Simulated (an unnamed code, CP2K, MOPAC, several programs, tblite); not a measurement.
Energy against volume for BaCaI4 (R-3m) from a database of computed structures, at fixed shape and fractional coordinates, computed by several methods (PBE and r2SCAN, where shown, with plane waves in the unnamed code); the cell shown is that of r2SCAN. With free coordinates or axes held, a curve is too stiff, and on another method's shape its minimum isn't the method's own volume. The symmetry is R-3m (No. 166, trigonal); a = 5.752 Å, c = 27.378 Å in the conventional setting, 43.59 Å³ an atom. Around Ba lie 8 I at 3.56–3.59 Å; around Ca lie 8 I at 3.27–3.46 Å; around I lie 1 Ca at 3.27 Å and 3 Ba at 3.56 Å; around I lie 3 Ca at 3.46 Å and 1 Ba at 3.59 Å. Spin-unpolarised throughout; all numbers are computed. Energies count from each curve's lowest point; fits are third-order Birch-Murnaghan.

```yaml
crystal:
  lattice:
    - [2.87619, 1.66057, 9.12595]
    - [-2.87619, 1.66057, 9.12595]
    - [0.00000, -3.32114, 9.12595]
  atoms:
    - { symbol: Ba, position: [0.00000, 0.00000, 0.00000] }
    - { symbol: Ca, position: [0.50000, 0.50000, 0.50000] }
    - { symbol: I, position: [0.38051, 0.38051, 0.38051] }
    - { symbol: I, position: [0.13108, 0.13108, 0.13108] }
    - { symbol: I, position: [0.86892, 0.86892, 0.86892] }
    - { symbol: I, position: [0.61949, 0.61949, 0.61949] }
```

**Question.** r2SCAN, on the shape of its own relaxed cell, gives
```tsv
V (Å³/atom)	E (meV/atom)
40.971	12.97
42.279	3.09
43.587	0.00
44.894	2.67
46.202	10.21
```
What equilibrium volume and bulk modulus follow?

**Answer.** V₀ = 43.60 Å³ an atom and B₀ = 23 GPa.

PM7 (MOPAC), on the shape of the cell shown, as a cluster of 72 atoms at the zone centre:
```tsv
V (Å³/atom)	E (meV/atom)
38.356	56.52
40.971	0.00
43.587	2.65
46.202	55.63
48.817	139.89
```
The points scatter about a smooth fit, so no fit is quoted.

GFN2-xTB (tblite), on the shape of the cell shown, as a cluster of 72 atoms at the zone centre:
```
V (Å³/atom)  E (meV/atom)
     38.356        123.91
     40.971         61.55
     43.587         23.77
     46.202          4.86
     48.817          0.00
```
The lowest point is an end point, so the minimum isn't bracketed.

PBE/DZVP (CP2K), on the shape of the cell shown:
```
V (Å³/atom)  E (meV/atom)
     38.356         77.69
     40.971         22.24
     43.587          0.00
     46.202          1.62
     48.817         20.42
```
V₀ = 44.65 Å³ an atom and B₀ = 22 GPa.

PBE/SZV (CP2K), on the shape of the cell shown:
```tsv
V (Å³/atom)	E (meV/atom)
38.356	316.23
40.971	175.21
43.587	83.72
46.202	28.50
48.817	0.00
```
The lowest point is an end point, so the minimum isn't bracketed.

Wall time of the runs: r2SCAN single point in the unnamed code (5 runs, 6 atoms), 14 to 16 s each on 2 threads. They ran on Arm Neoverse V2. Each time covers all that its run computed. The hosts were shared with other jobs. The unnamed code was a development build.
